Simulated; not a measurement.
**Mg3Zn: convergence with scf exx energy threshold**

Input of the first run (scf exx energy threshold 0.01); the others differ in this setting and in those tied to it:

File input.yaml:

```yaml
crystal:
  lattice:
    - [3.1013462303, 0.0, 0.0]
    - [-1.5506731152, 2.6858446214, 0.0]
    - [0.0, 0.0, 9.69360411]
  atoms:
    - { symbol: Zn, position: [0.0, 0.0, 0.5] }
    - { symbol: Mg, position: [0.6666666667, 0.3333333333, 0.2690866] }
    - { symbol: Mg, position: [0.6666666667, 0.3333333333, 0.7309134] }
    - { symbol: Mg, position: [0.0, 0.0, 0.0] }
hamiltonian:
  xc: pbe0
  pseudopotentials: { kind: paw }
kpoints:
  mp_grid: { grid: [5, 5, 2] }
scf:
  occupations: { method: cold, width: 0.05 }
  exx: { energy_threshold: 0.01 }
output:
  forces: true
  stress: true
  eigenvalues: true
```

Potentials or basis: built-in PAW.

Run with:

```bash
$ dft run input.yaml --threads 2 --pin off --max-ram 5632MiB --backend cpu --events-out ev --progress --plain --runs-dir out
```

The cell comes from a database or a generator and needn't be the stable form of this composition.

Hardware: 2 threads of Intel(R) Xeon(R) 6975P-C (Granite Rapids), on a shared host.

```
scf exx energy threshold  energy less the tightest run, at zero smearing (meV/atom)  SCF cycles  CPU time (s)  peak memory (GiB)
                    0.01                                                       0.00          39            25                1.1
                   0.001                                                       0.00          39            25                1.1
                  0.0001                                                       0.00          39            26                1.1
                   1e-05                                                       0.00          37            26                1.1
                   1e-06                                                       0.00          36            25                1.1
                   1e-07                                                       0.00          40            29                  1
```

Against the tightest run, the energy stays within 1 meV/atom from 0.01 on. The tightest run that finished is the yardstick and may itself not be fully converged.

Caveat, for the tightest run too: the k mesh is coarse (spacing up to 0.47 Å⁻¹), so the values aren't converged, least of all with exact exchange.
